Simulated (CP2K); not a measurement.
Crystal: HfB.

```
Hf B
1.0
     3.26683    0.00000    0.00000
     1.63342    2.82916    0.00000
     1.63342    0.94305    2.66736
Hf B
1 1
Direct
  0.50000 0.50000 0.50000
  0.00000 0.00000 0.00000
```

Base run:

```yaml
Program: CP2K 2026.2
Functional: PBE
Potentials_or_basis: POTENTIAL_UZH Hf GTH-PBE0-q12, B GTH-PBE0-q3; DZVP-MOLOPT-SR-GTH basis
Density_cutoff: 6123 eV
k_mesh: 10 × 10 × 10
Occupations: fermi-dirac, width 0.05 eV
Spin: no spin polarisation
```

Its results: band gap on the k mesh none (metal or under the smearing width); pressure 30.2 GPa.

Question: The run is repeated on the same cell with these changes: potentials or basis from POTENTIAL_UZH Hf GTH-PBE0-q12, B GTH-PBE0-q3; DZVP-MOLOPT-SR-GTH basis to POTENTIAL_UZH Hf GTH-SCAN-q12, B GTH-SCAN-q3; DZVP-MOLOPT-SR-GTH basis; potentials from Hf GTH-PBE0-q12 of POTENTIAL_UZH, B GTH-PBE0-q3 of POTENTIAL_UZH to Hf GTH-SCAN-q12 of POTENTIAL_UZH, B GTH-SCAN-q3 of POTENTIAL_UZH. What comes out?

Answer: Band gap on the k mesh none (metal or under the smearing width); pressure 22.3 GPa.

Caveats: spin-orbit coupling is left out, which moves the levels of the heavy elements; the basis of atomic orbitals isn't converged, which shifts pressures, moduli and gaps; the pressure on the cell as given is tens of GPa (some runs); the potentials were made for another functional, which shifts forces and pressure (some runs).

Of two timed runs behind this (PBE band structure; inputs of 2 atoms), the shorter took 1.8 min of wall time and the longer 1.9 min, on one thread of Intel Xeon Platinum 8259CL (Skylake/Cascade Lake). Launch command: `OMP_NUM_THREADS=1 cp2k.psmp -i hfb_bands.inp -o hfb_bands.out`. The hosts were shared with other jobs, which can slow a run.
